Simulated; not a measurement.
# LuHf4O: a trial structure relaxed, part 2 of 3

Where does this trial cell of LuHf4O go when cell and atoms are let free?

DFT PBE, scalar-relativistic, plane waves, PAW. Earlier steps stand in the parts before.

### Step 3. Rough relaxation on the coarse mesh

File input.yaml:

```yaml
crystal:
  lattice:
    - [0.0, 3.83003556, 3.83003556]
    - [3.83003556, 0.0, 3.83003556]
    - [3.83003556, 3.83003556, 0.0]
  atoms:
    - { symbol: Lu, position: [0.25, 0.25, 0.25] }
    - { symbol: Hf, position: [0.8751439, 0.37456831, 0.8751439] }
    - { symbol: Hf, position: [0.8751439, 0.8751439, 0.8751439] }
    - { symbol: Hf, position: [0.8751439, 0.8751439, 0.37456831] }
    - { symbol: Hf, position: [0.37456831, 0.8751439, 0.8751439] }
    - { symbol: O, position: [0.5, 0.5, 0.5] }
basis:
  ecutwfc: 420
kpoints:
  mp_grid: { grid: [4, 4, 4] }
hamiltonian:
  xc: pbe
scf:
  occupations: { method: gaussian, width: 0.1 }
  lower_state_search: "off"
output:
  forces: true
  stress: true
  eigenvalues: true
relax:
  adjacent_minimum: "off"
  f_tol: 0.04
  max_steps: 70
  cell: { stress_tol: 0.4 }
```

Command:

```console
$ dft run input.yaml --threads 1 --pin off --max-ram 2560MiB --backend cpu --events-out ev --progress --plain --runs-dir out
```

What it wrote:

```text
Warning: RAYON_NUM_THREADS=1 ignored (pool sized by the plan → 1); use --threads N
Engine: dft, x86_64-unknown-linux-gnu
Pseudopotentials: kind: paw
Pseudopotential: Lu, paw, valence charge 25, recommended cutoff 420 eV (normal), Lu.paw
Pseudopotential: Hf, paw, valence charge 26, recommended cutoff 420 eV (normal), Hf.paw
Pseudopotential: O, paw, valence charge 6, recommended cutoff 420 eV (normal), O.paw
Functional definition: PBE
  parameter kappa = 0.804
  parameter beta = 0.06672455060314922
  exchange = pbe_x(kappa = kappa, mu = beta*pi^2/3)
  correlation = pbe_c(beta = beta)
Crystal: 6 atoms, lattice volume = 112.367 Å³
Basis set: ecut = 420 eV, 2133 PW (Γ), exchange–correlation on 80×80×80 points (8 copies of the dense FFT grid, shifted against one another)
Bands: 81, of which v1, the nominal top of the filled ones, is band 68 counted from 1 (67 counted from 0)
Symmetry: 24 space group operations
Space group: F-43m (ITA 216), of the structure as read, at distance tolerance 4.8e-5 Å
k-points: 8 of 64 (time reversal used)
Non-local potential: Lu, projectors of the file, l = 0: 3, l = 1: 2, l = 2: 2, l = 3: 3
Non-local potential: Hf, projectors of the file, l = 0: 3, l = 1: 2, l = 2: 2, l = 3: 3
Non-local potential: O, projectors of the file, l = 0: 2, l = 1: 2, l = 2: 1
PAW form: soft (Blöchl's): semilocal exchange-correlation on the pseudo side does not see the compensation charge
PAW one-centre angular grid: Lu, 590 points (default); XC on 64 Gauss nodes
PAW one-centre angular grid: Hf, 590 points (default); XC on 64 Gauss nodes
PAW one-centre angular grid: O, 110 points (default); XC on 64 Gauss nodes
Initial density: superposition of atomic densities (neutral atoms: chi_scale 0, normalization atom), corrected by the library's trained network
Initial wavefunctions: pseudopotential atomic-orbital guess
Functional: x = pbe(κ = 0.804, μ = 0.2195149727645171), c = pbe(β = 0.06672455060314922)
SCF iter   1: F=—  HF=-78176.839083 eV  |F-HF|=—  |Δ(HF+E_count)|=         —  Δρ=5.50e-3  dr2=6.29e-2  ethr=1.77e-3  ⟨swp⟩=5.4  Hψ=2474  notcnv=0
preconditioner: auto → Kerker (q_TF=auto, 2.813 Å⁻¹)  [metal: Δε(μ)=0.114 eV  Ē_g=15.795 eV  σ=0.100 eV  W_gap=0.46  n_scr=50 (ndim 8)  ℏωp=39.2 eV  f_vac=0.000  D(μ)=7.21/eV (n_scr^D=64)]
SCF iter   2: F=—  HF=-78176.823239 eV  |F-HF|=—  |Δ(HF+E_count)|=   1.58e-2  Δρ=3.46e-3  dr2=2.90e-2  ethr=4.66e-5  ⟨swp⟩=2.0  Hψ=1307  notcnv=0  defer=2
SCF iter   3: F=—  HF=-78176.825961 eV  |F-HF|=—  |Δ(HF+E_count)|=   2.72e-3  Δρ=2.74e-3  dr2=1.04e-2  ethr=2.15e-5  ⟨swp⟩=3.0  Hψ=1191  notcnv=0  defer=2
SCF iter   4: F=—  HF=-78176.818075 eV  |F-HF|=—  |Δ(HF+E_count)|=   7.89e-3  Δρ=9.27e-4  dr2=1.33e-3  ethr=7.70e-6  ⟨swp⟩=3.0  Hψ=1409  notcnv=0  defer=5
SCF iter   5: F=—  HF=-78176.817830 eV  |F-HF|=—  |Δ(HF+E_count)|=   2.46e-4  Δρ=4.22e-4  dr2=3.42e-4  ethr=9.86e-7  ⟨swp⟩=3.0  Hψ=1254  notcnv=0  defer=5
SCF iter   6: F=—  HF=-78176.817781 eV  |F-HF|=—  |Δ(HF+E_count)|=   4.85e-5  Δρ=1.12e-4  dr2=1.38e-5  ethr=2.53e-7  ⟨swp⟩=2.1  Hψ=1127  notcnv=0  defer=5
SCF iter   7: F=—  HF=-78176.817798 eV  |F-HF|=—  |Δ(HF+E_count)|=   1.63e-5  Δρ=9.28e-5  dr2=5.48e-6  ethr=1.02e-8  ⟨swp⟩=3.9  Hψ=1550  notcnv=0  defer=5
SCF iter   8: F=—  HF=-78176.817784 eV  |F-HF|=—  |Δ(HF+E_count)|=   1.32e-5  Δρ=3.64e-5  dr2=1.31e-6  ethr=4.06e-9  ⟨swp⟩=3.2  Hψ=1452  notcnv=0  defer=5
SCF iter   9: F=—  HF=-78176.817780 eV  |F-HF|=—  |Δ(HF+E_count)|=   4.09e-6  Δρ=1.16e-5  dr2=2.00e-7  ethr=9.72e-10  ⟨swp⟩=3.1  Hψ=1432  notcnv=0  defer=5
SCF iter  10: F=-78176.817780 eV  HF=-78176.817780 eV  |F-HF|=1.37e-9  |Δ(HF+E_count)|=   1.38e-8  Δρ=3.12e-6  dr2=7.52e-9  ethr=7.41e-11  ⟨swp⟩=14.5  Hψ=4298  notcnv=0
SCF 1 converged in 10 iterations: F = -78176.817780 eV  dr2 = 7.52e-9
relax step   1: F+E_penalty+E_count = -78176.81778033 eV  Δ(F+E_penalty+E_count) = +0.000e0 eV  max|allowed force component| = 6.579e-1 eV/Å  Δτ_max = 0.0000 Å  P = +21.233 GPa  Ω = 112.367 Å³  (10 SCF iters, dr2 threshold 1.00e-7 eV, accepted)
Crystal: 6 atoms, lattice volume = 129.609 Å³
Basis set: ecut = 420 eV, 2637 PW (Γ), exchange–correlation on 80×80×80 points (8 copies of the dense FFT grid, shifted against one another)
Initial density: handed on by an earlier stage of this run
Initial wavefunctions: those handed on with the density
SCF iter   1: F=—  HF=-78179.207132 eV  |F-HF|=—  |Δ(HF+E_count)|=         —  Δρ=5.09e-2  dr2=6.39e0  ethr=3.10e-3  ⟨swp⟩=10.2  Hψ=3442  notcnv=0
preconditioner: auto → Kerker (q_TF=auto, 2.747 Å⁻¹)  [metal: Δε(μ)=0.016 eV  Ē_g=15.715 eV  σ=0.100 eV  W_gap=0.09  n_scr=58 (ndim 8)  ℏωp=36.5 eV  f_vac=0.000  D(μ)=9.52/eV (n_scr^D=112)]
SCF iter   2: F=—  HF=-78178.552669 eV  |F-HF|=—  |Δ(HF+E_count)|=   6.54e-1  Δρ=2.30e-2  dr2=1.93e0  ethr=3.10e-3  ⟨swp⟩=2.6  Hψ=1310  notcnv=0  defer=20
SCF iter   3: F=—  HF=-78178.305358 eV  |F-HF|=—  |Δ(HF+E_count)|=   2.47e-1  Δρ=9.26e-3  dr2=1.07e-1  ethr=1.43e-3  ⟨swp⟩=3.5  Hψ=860  notcnv=0  defer=31
SCF iter   4: F=—  HF=-78178.297653 eV  |F-HF|=—  |Δ(HF+E_count)|=   7.70e-3  Δρ=5.63e-3  dr2=6.04e-2  ethr=7.90e-5  ⟨swp⟩=3.0  Hψ=1573  notcnv=0  defer=43
SCF iter   5: F=—  HF=-78178.262725 eV  |F-HF|=—  |Δ(HF+E_count)|=   3.49e-2  Δρ=4.50e-3  dr2=4.57e-2  ethr=4.47e-5  ⟨swp⟩=3.0  Hψ=1860  notcnv=0  defer=43
SCF iter   6: F=—  HF=-78178.258566 eV  |F-HF|=—  |Δ(HF+E_count)|=   4.16e-3  Δρ=2.35e-3  dr2=1.04e-2  ethr=3.39e-5  ⟨swp⟩=2.0  Hψ=789  notcnv=0  defer=43
SCF iter   7: F=—  HF=-78178.258240 eV  |F-HF|=—  |Δ(HF+E_count)|=   3.26e-4  Δρ=8.64e-4  dr2=9.08e-4  ethr=7.72e-6  ⟨swp⟩=2.5  Hψ=992  notcnv=0  defer=43
SCF iter   8: F=—  HF=-78178.257745 eV  |F-HF|=—  |Δ(HF+E_count)|=   4.95e-4  Δρ=3.90e-4  dr2=2.42e-4  ethr=6.73e-7  ⟨swp⟩=3.0  Hψ=1556  notcnv=0  defer=43
SCF iter   9: F=—  HF=-78178.257757 eV  |F-HF|=—  |Δ(HF+E_count)|=   1.13e-5  Δρ=2.72e-4  dr2=1.27e-4  ethr=1.79e-7  ⟨swp⟩=2.6  Hψ=1142  notcnv=0  defer=43
SCF iter  10: F=—  HF=-78178.257748 eV  |F-HF|=—  |Δ(HF+E_count)|=   8.46e-6  Δρ=5.05e-5  dr2=4.04e-6  ethr=9.41e-8  ⟨swp⟩=2.1  Hψ=928  notcnv=0  defer=43
SCF iter  11: F=-78178.257747 eV  HF=-78178.257748 eV  |F-HF|=1.73e-7  |Δ(HF+E_count)|=   5.80e-7  Δρ=1.20e-5  dr2=2.29e-7  ethr=4.44e-10  ⟨swp⟩=14.0  Hψ=5474  notcnv=0
SCF 2 converged in 11 iterations: F = -78178.257747 eV  dr2 = 2.29e-7
relax step   2: F+E_penalty+E_count = -78178.25774734 eV  Δ(F+E_penalty+E_count) = -1.440e0 eV  max|allowed force component| = 2.752e-1 eV/Å  Δτ_max = 0.0467 Å  P = +6.247 GPa  Ω = 129.609 Å³  energy of the carried Pulay correction = -1.703e-2 eV  (11 SCF iters, dr2 threshold 6.00e-7 eV, accepted)
Crystal: 6 atoms, lattice volume = 137.183 Å³
Basis set: ecut = 420 eV, 2733 PW (Γ), exchange–correlation on 80×80×80 points (8 copies of the dense FFT grid, shifted against one another)
iter 1 solved again at ethr=9.69e-4 eV; its pass at ethr=3.10e-3 eV (dr2=1.31e0 eV) is discarded
SCF iter   1: F=—  HF=-78178.568569 eV  |F-HF|=—  |Δ(HF+E_count)|=         —  Δρ=2.23e-2  dr2=1.30e0  ethr=9.69e-4  ⟨swp⟩=2.2  Hψ=4223  notcnv=0
preconditioner: auto → Kerker (q_TF=auto, 2.721 Å⁻¹)  [metal: Δε(μ)=0.065 eV  Ē_g=15.604 eV  σ=0.100 eV  W_gap=0.32  n_scr=58 (ndim 8)  ℏωp=35.4 eV  f_vac=0.000  D(μ)=11.47/eV (n_scr^D=136)]
SCF iter   2: F=—  HF=-78178.472938 eV  |F-HF|=—  |Δ(HF+E_count)|=   9.56e-2  Δρ=1.20e-2  dr2=4.53e-1  ethr=9.66e-4  ⟨swp⟩=2.0  Hψ=674  notcnv=0
SCF iter   3: F=—  HF=-78178.438155 eV  |F-HF|=—  |Δ(HF+E_count)|=   3.48e-2  Δρ=5.70e-3  dr2=3.35e-2  ethr=3.36e-4  ⟨swp⟩=2.0  Hψ=1118  notcnv=0
SCF iter   4: F=—  HF=-78178.433558 eV  |F-HF|=—  |Δ(HF+E_count)|=   4.60e-3  Δρ=2.17e-3  dr2=9.84e-3  ethr=2.48e-5  ⟨swp⟩=3.0  Hψ=1418  notcnv=0  defer=8
SCF iter   5: F=—  HF=-78178.431550 eV  |F-HF|=—  |Δ(HF+E_count)|=   2.01e-3  Δρ=4.19e-3  dr2=3.13e-2  ethr=7.29e-6  ⟨swp⟩=3.0  Hψ=1677  notcnv=0  defer=8
SCF iter   6: F=—  HF=-78178.428531 eV  |F-HF|=—  |Δ(HF+E_count)|=   3.02e-3  Δρ=8.39e-4  dr2=1.04e-3  ethr=7.29e-6  ⟨swp⟩=2.0  Hψ=1118  notcnv=0  defer=17
SCF iter   7: F=—  HF=-78178.428621 eV  |F-HF|=—  |Δ(HF+E_count)|=   8.97e-5  Δρ=3.01e-4  dr2=1.18e-4  ethr=7.71e-7  ⟨swp⟩=2.0  Hψ=1122  notcnv=0  defer=17
SCF iter   8: F=—  HF=-78178.428536 eV  |F-HF|=—  |Δ(HF+E_count)|=   8.48e-5  Δρ=2.97e-4  dr2=1.56e-4  ethr=8.72e-8  ⟨swp⟩=3.0  Hψ=1650  notcnv=0  defer=17
SCF iter   9: F=—  HF=-78178.428525 eV  |F-HF|=—  |Δ(HF+E_count)|=   1.07e-5  Δρ=7.74e-5  dr2=1.18e-5  ethr=8.72e-8  ⟨swp⟩=2.1  Hψ=1008  notcnv=0  defer=17
SCF iter  10: F=—  HF=-78178.428525 eV  |F-HF|=—  |Δ(HF+E_count)|=   2.04e-7  Δρ=2.83e-5  dr2=1.08e-6  ethr=8.74e-9  ⟨swp⟩=3.0  Hψ=1188  notcnv=0  defer=17
SCF iter  11: F=-78178.428525 eV  HF=-78178.428525 eV  |F-HF|=2.55e-8  |Δ(HF+E_count)|=   7.27e-8  Δρ=3.83e-6  dr2=2.28e-8  ethr=4.44e-10  ⟨swp⟩=12.8  Hψ=4224  notcnv=0
SCF 3 converged in 11 iterations: F = -78178.428525 eV  dr2 = 2.28e-8
relax step   3: F+E_penalty+E_count = -78178.42852534 eV  Δ(F+E_penalty+E_count) = -1.708e-1 eV  max|allowed force component| = 2.050e-1 eV/Å  Δτ_max = 0.0008 Å  P = +1.485 GPa  Ω = 137.183 Å³  energy of the carried Pulay correction = -2.377e-2 eV  (11 SCF iters, dr2 threshold 6.00e-7 eV, accepted)
[... 13 lines left out ...]
relax step   4: F+E_penalty+E_count = -78178.44512689 eV  Δ(F+E_penalty+E_count) = -1.660e-2 eV  max|allowed force component| = 7.006e-2 eV/Å  Δτ_max = 0.0069 Å  P = +0.099 GPa  Ω = 139.564 Å³  energy of the carried Pulay correction = -2.580e-2 eV  (9 SCF iters, dr2 threshold 6.00e-7 eV, accepted)
[... 12 lines left out ...]
relax step   5: F+E_penalty+E_count = -78178.44613595 eV  Δ(F+E_penalty+E_count) = -1.009e-3 eV  max|allowed force component| = 8.798e-3 eV/Å  Δτ_max = 0.0038 Å  P = -0.015 GPa  Ω = 139.721 Å³  energy of the carried Pulay correction = -2.594e-2 eV  (8 SCF iters, dr2 threshold 3.07e-7 eV, accepted)
[... 12 lines left out ...]
relax step   6: F+E_penalty+E_count = -78178.51116956 eV  Δ(F+E_penalty+E_count) = -6.503e-2 eV  max|allowed force component| = 4.961e-3 eV/Å  Δτ_max = 0.0000 Å  P = +0.544 GPa  Ω = 139.721 Å³  stress off target by 5.44e-1 GPa  SCF on the basis re-selected at this cell (its energy is not comparable with the rows above)  (8 SCF iters)
[... 13 lines left out ...]
relax step   7: F+E_penalty+E_count = -78178.51223372 eV  Δ(F+E_penalty+E_count) = -1.064e-3 eV  max|allowed force component| = 7.470e-4 eV/Å  Δτ_max = 0.0000 Å  P = +0.073 GPa  Ω = 140.682 Å³  energy of the carried Pulay correction = -7.767e-4 eV  (8 SCF iters, dr2 threshold 6.00e-7 eV, accepted)
iter 1 solved again at ethr=2.32e-8 eV; its pass at ethr=3.10e-3 eV (dr2=3.13e-5 eV) is discarded
SCF iter   1: F=—  HF=-78178.513176 eV  |F-HF|=—  |Δ(HF+E_count)|=         —  Δρ=4.17e-5  dr2=3.95e-7  ethr=2.32e-8  ⟨swp⟩=5.2  Hψ=5205  notcnv=0
preconditioner: auto → Kerker (q_TF=auto, 2.710 Å⁻¹)  [metal: Δε(μ)=0.070 eV  Ē_g=15.592 eV  σ=0.100 eV  W_gap=0.36  n_scr=58 (ndim 8)  ℏωp=35.0 eV  f_vac=0.000  D(μ)=11.84/eV (n_scr^D=136)]
SCF iter   2: F=—  HF=-78178.513183 eV  |F-HF|=—  |Δ(HF+E_count)|=   7.74e-6  Δρ=2.14e-5  dr2=1.02e-7  ethr=2.93e-10  ⟨swp⟩=3.1  Hψ=1298  notcnv=0
SCF iter   3: F=—  HF=-78178.513185 eV  |F-HF|=—  |Δ(HF+E_count)|=   1.42e-6  Δρ=1.00e-5  dr2=1.90e-8  ethr=7.58e-11  ⟨swp⟩=3.0  Hψ=1266  notcnv=0
SCF iter   4: F=—  HF=-78178.513185 eV  |F-HF|=—  |Δ(HF+E_count)|=   3.94e-7  Δρ=2.95e-6  dr2=7.26e-9  ethr=1.40e-11  ⟨swp⟩=3.0  Hψ=1286  notcnv=0
iter 5 did not close the SCF: its close was put off for the readings that it lacked (scf_convergence_deferred on its scf_iter line)
SCF iter   5: F=-78178.513185 eV  HF=-78178.513185 eV  |F-HF|=3.64e-10  |Δ(HF+E_count)|=   1.36e-8  Δρ=1.49e-6  dr2=2.69e-9  ethr=5.38e-12  ⟨swp⟩=2.9  Hψ=1184  notcnv=0
SCF iter   6: F=-78178.513185 eV  HF=-78178.513185 eV  |F-HF|=2.33e-10  |Δ(HF+E_count)|=  8.44e-10  Δρ=5.00e-7  dr2=6.69e-10  ethr=1.99e-12  ⟨swp⟩=5.9  Hψ=3487  notcnv=0
SCF 8 converged in 6 iterations: F = -78178.513185 eV  dr2 = 6.69e-10
relax step   8: F+E_penalty+E_count = -78178.51318524 eV  Δ(F+E_penalty+E_count) = -9.515e-4 eV  max|allowed force component| = 7.957e-4 eV/Å  Δτ_max = 0.0000 Å  P = +0.072 GPa  Ω = 140.682 Å³  stress off target by 7.19e-2 GPa  SCF on the basis re-selected at this cell (its energy is not comparable with the rows above)  (6 SCF iters)
basis re-selected at this cell: Δ(F+E_penalty+E_count) = -9.515e-4 eV, ΔP = -0.001 GPa vs the last step (what re-selecting the basis moved, of the pressure what is left beyond the Pulay correction that the steps carried, after the strain that the cell walked since its last selection, with what the two solves' SCF thresholds leave and, on support functions, any second-order correction that the steps lacked; it is no measure of the basis error at this ecutwfc). This SCF's stress stands 7.19e-2 GPa from its target on what of the cell is left free (relax.cell.stress_tol is 4.00e-1 GPa) and its largest allowed force component is 7.96e-4 eV/Å (relax.f_tol is 4.00e-2 eV/Å): within both
SCF converged after 6 iterations
Free energy (F): -78178.513185 eV
Harris-Foulkes:  -78178.513185 eV  (|F-HF|=2.33e-10)
Internal energy: -78178.453993 eV  (E = F + TS)
E sigma→0 (E₀):  -78178.483589 eV
Entropy (-TS):   -0.059192 eV (-9.865 meV/atom)
Fermi energy:    15.086123 eV
--- Per-component energies (eV) ---
  E_band       = -245.022301
  E_kinetic    = 2292.903509
  E_local      = -31137.444887  (includes V_loc(G=0)·N_el)
  E_nonlocal   = -4351.723290
  E_hartree    = 14183.565871
  E_xc         = -1491.515711
  E_vxc        = -1415.670694  (∫ρ·V_xc dr)
  E_paw        = -35244.105017  (= ΣΔE_a)
  E_vpaw       = 5999.775662  (= ΣTr[D̂ρ^β])
  E_aug_tail   = 0.002237  (compensation charges beyond the density's cutoff)
  E_ewald      = -22430.136706
  E_smearing   = -0.059192  (= −TS)
  E_closure    = -0.000000  (closes the sum)
  Σ components = -78178.513185   (vs F -78178.513185, Δ=0.00e0)
--- Forces (eV/Å), atoms counted from 1 ---
  atom   1  Lu     0.00000000     0.00000000    -0.00000000
  atom   2  Hf    -0.00079573     0.00079573    -0.00079573
  atom   3  Hf     0.00079573     0.00079573     0.00079573
  atom   4  Hf    -0.00079573    -0.00079573     0.00079573
  atom   5  Hf     0.00079573    -0.00079573    -0.00079573
  atom   6  O      0.00000000     0.00000000     0.00000000
  max |Σ_I F_I| component: 6.96e-17 eV/Å
--- Stress (GPa, compression-positive) ---
        0.071851       0.000000       0.000000
        0.000000       0.071851       0.000000
        0.000000       0.000000       0.071851
  P = ⅓ Tr σ = 0.0719 GPa (0.719 kbar)
--- Band table (eV; the first three rows and the last of 8) ---
  k-point 0: bands = ["-46.6272", "-46.5067", "-46.5067", "-46.5067", "-40.8274", "-16.2163", "-15.6274", "-15.6274", "-15.6274", "-15.4457", "-15.4457", "-14.9494", "-14.9494", "-14.9494", "-14.7304", "-14.7304", "-14.7304", "-11.4882", "-11.4882", "-11.4882", "-1.0465", "3.4011", "3.4232", "3.4232", "3.4232", "3.4234", "3.4234", "3.4422", "3.4422", "3.4422", "3.4449", "3.4518", "3.4518", "3.4518", "3.4789", "3.4789", "3.4789", "3.4828", "3.5025", "3.5025", "3.5106", "3.5106", "3.5106", "3.5124", "3.5124", "3.5124", "3.5428", "3.5428", "3.5428", "9.0290", "10.4136", "10.4136", "10.4136", "10.4240", "10.4240", "10.4240", "10.4317", "11.9360", "12.5599", "12.5599", "12.5599", "12.8032", "12.8032", "12.8032", "14.6904", "14.6904", "14.9313", "14.9313", "14.9313", "16.8207", "16.8207", "17.1725", "17.1725", "17.1725", "18.0212", "19.1970", "19.1970", "19.1970", "19.3211", "19.3211", "19.3211"]
  k-point 1: bands = ["-46.6158", "-46.5184", "-46.5067", "-46.5067", "-40.8274", "-16.1053", "-15.5839", "-15.5805", "-15.5805", "-15.4096", "-15.4096", "-15.0214", "-15.0214", "-14.9493", "-14.9121", "-14.7498", "-14.7498", "-11.4907", "-11.4875", "-11.4875", "-1.0412", "3.4093", "3.4254", "3.4278", "3.4278", "3.4322", "3.4322", "3.4406", "3.4482", "3.4486", "3.4486", "3.4522", "3.4522", "3.4560", "3.4731", "3.4781", "3.4781", "3.4801", "3.4956", "3.4956", "3.4966", "3.5077", "3.5077", "3.5105", "3.5105", "3.5110", "3.5271", "3.5271", "3.5428", "9.5048", "10.4161", "10.4161", "10.4162", "10.4222", "10.4222", "10.4236", "10.4295", "12.0013", "12.6004", "12.6123", "12.6123", "13.1644", "13.1644", "13.3982", "14.5070", "14.7652", "14.7652", "15.0730", "15.0730", "16.3654", "16.5549", "16.5549", "16.9596", "17.1291", "17.1291", "18.8423", "18.8423", "18.9125", "19.1947", "19.2004", "19.2004"]
  k-point 2: bands = ["-46.6006", "-46.5338", "-46.5067", "-46.5067", "-40.8275", "-15.9848", "-15.5465", "-15.5465", "-15.4256", "-15.2914", "-15.2914", "-15.2180", "-15.1692", "-15.1692", "-14.9493", "-14.7627", "-14.7627", "-11.4932", "-11.4868", "-11.4868", "-1.0362", "3.4164", "3.4305", "3.4305", "3.4330", "3.4401", "3.4439", "3.4439", "3.4543", "3.4561", "3.4561", "3.4622", "3.4634", "3.4660", "3.4660", "3.4738", "3.4738", "3.4753", "3.4787", "3.4791", "3.4791", "3.5031", "3.5031", "3.5080", "3.5080", "3.5096", "3.5117", "3.5117", "3.5427", "10.1685", "10.4174", "10.4175", "10.4175", "10.4216", "10.4216", "10.4217", "10.4231", "11.8249", "12.6963", "12.6963", "13.0716", "13.5199", "13.5199", "13.7219", "14.6580", "14.7714", "14.7714", "15.2888", "15.5841", "15.5841", "15.6011", "16.1886", "16.1886", "16.8871", "16.8871", "18.5906", "18.5906", "18.8565", "18.9876", "18.9876", "19.0777"]
  k-point 7: bands = ["-46.5839", "-46.5507", "-46.5068", "-46.5068", "-40.8275", "-15.7745", "-15.6292", "-15.4813", "-15.4418", "-15.3377", "-15.2997", "-15.1991", "-15.1950", "-15.0499", "-15.0438", "-14.8491", "-14.8458", "-11.4915", "-11.4880", "-11.4875", "-1.0335", "3.4323", "3.4341", "3.4356", "3.4425", "3.4449", "3.4456", "3.4483", "3.4538", "3.4553", "3.4562", "3.4585", "3.4623", "3.4634", "3.4674", "3.4695", "3.4711", "3.4720", "3.4786", "3.4819", "3.4859", "3.4879", "3.4967", "3.5042", "3.5042", "3.5099", "3.5103", "3.5155", "3.5163", "10.4178", "10.4180", "10.4195", "10.4202", "10.4205", "10.4213", "10.4228", "11.3391", "11.5518", "11.8826", "13.0967", "13.3403", "13.4597", "14.0019", "14.3082", "14.4569", "14.6984", "14.7657", "14.9606", "15.1675", "15.3971", "16.0744", "16.2146", "16.5182", "16.6738", "16.9711", "17.2697", "17.4182", "17.8366", "18.0355", "19.4966", "19.8362"]
--- Relaxed structure (6 steps of the walk, 6 accepted, 2 SCFs on fresh bases) ---
  F+E_penalty+E_count = -78178.51318524 eV   max|allowed force component| = 7.957e-4 eV/Å   (the final SCF, on the basis selected at the relaxed cell)
  cell:  # Å, volume = 140.6821 Å³
    - [-1.8852876521713686e-33, 4.1279673978734195, 4.1279673978734195]
    - [4.1279673978734195, 2.562016750290314e-33, 4.1279673978734195]
    - [4.1279673978734195, 4.1279673978734195, 1.9505721063428433e-33]
  atoms:
    - { symbol: Lu, position: [0.25, 0.25, 0.25] }
    - { symbol: Hf, position: [0.8779254992525776, 0.3662235022422671, 0.8779254992525777] }
    - { symbol: Hf, position: [0.8779254992525776, 0.8779254992525776, 0.8779254992525776] }
    - { symbol: Hf, position: [0.8779254992525776, 0.8779254992525776, 0.3662235022422671] }
    - { symbol: Hf, position: [0.3662235022422671, 0.8779254992525776, 0.8779254992525777] }
    - { symbol: O, position: [0.5, 0.5, 0.5] }
```

Wall time 23 s (1 thread of AMD EPYC 9R45 (Zen 5), shared host); peak memory 0.52 GiB.

The steps of the relaxation:

```csv
step,energy from step 1 (eV/cell),largest force component (eV/Å),pressure (GPa),volume (Å³)
1,0.0000,0.6579,21.23,112.37
2,-1.4400,0.2752,6.25,129.61
3,-1.6107,0.2050,1.48,137.18
4,-1.6273,0.0701,0.10,139.56
5,-1.6284,0.0088,-0.02,139.72
6,-1.6934,0.0050,0.54,139.72
7,-1.6945,0.0007,0.07,140.68
8,-1.6954,0.0008,0.07,140.68
```

Step 1 is the start. Steps 6, 8 each repeat the geometry before them on a plane-wave basis chosen anew, so the energy can jump there without any move.

Lengths and angles in the start's conventional setting:

|  | before | after | change |
| --- | --- | --- | --- |
| a (Å) | 7.660 | 8.256 | +7.8 % |
| b (Å) | 7.660 | 8.256 | +7.8 % |
| c (Å) | 7.660 | 8.256 | +7.8 % |
| volume (Å³/atom) | 18.73 | 23.45 | +25.2 % |
| shortest distance (Å) | 2.705 | 2.851 | +5.4 % |
| space group (0.01 Å) | F-43m | F-43m | same |

Forces and stress were held to the start's 24 operations: a distortion of lower symmetry was not tested.

[end of part 2 of 3]
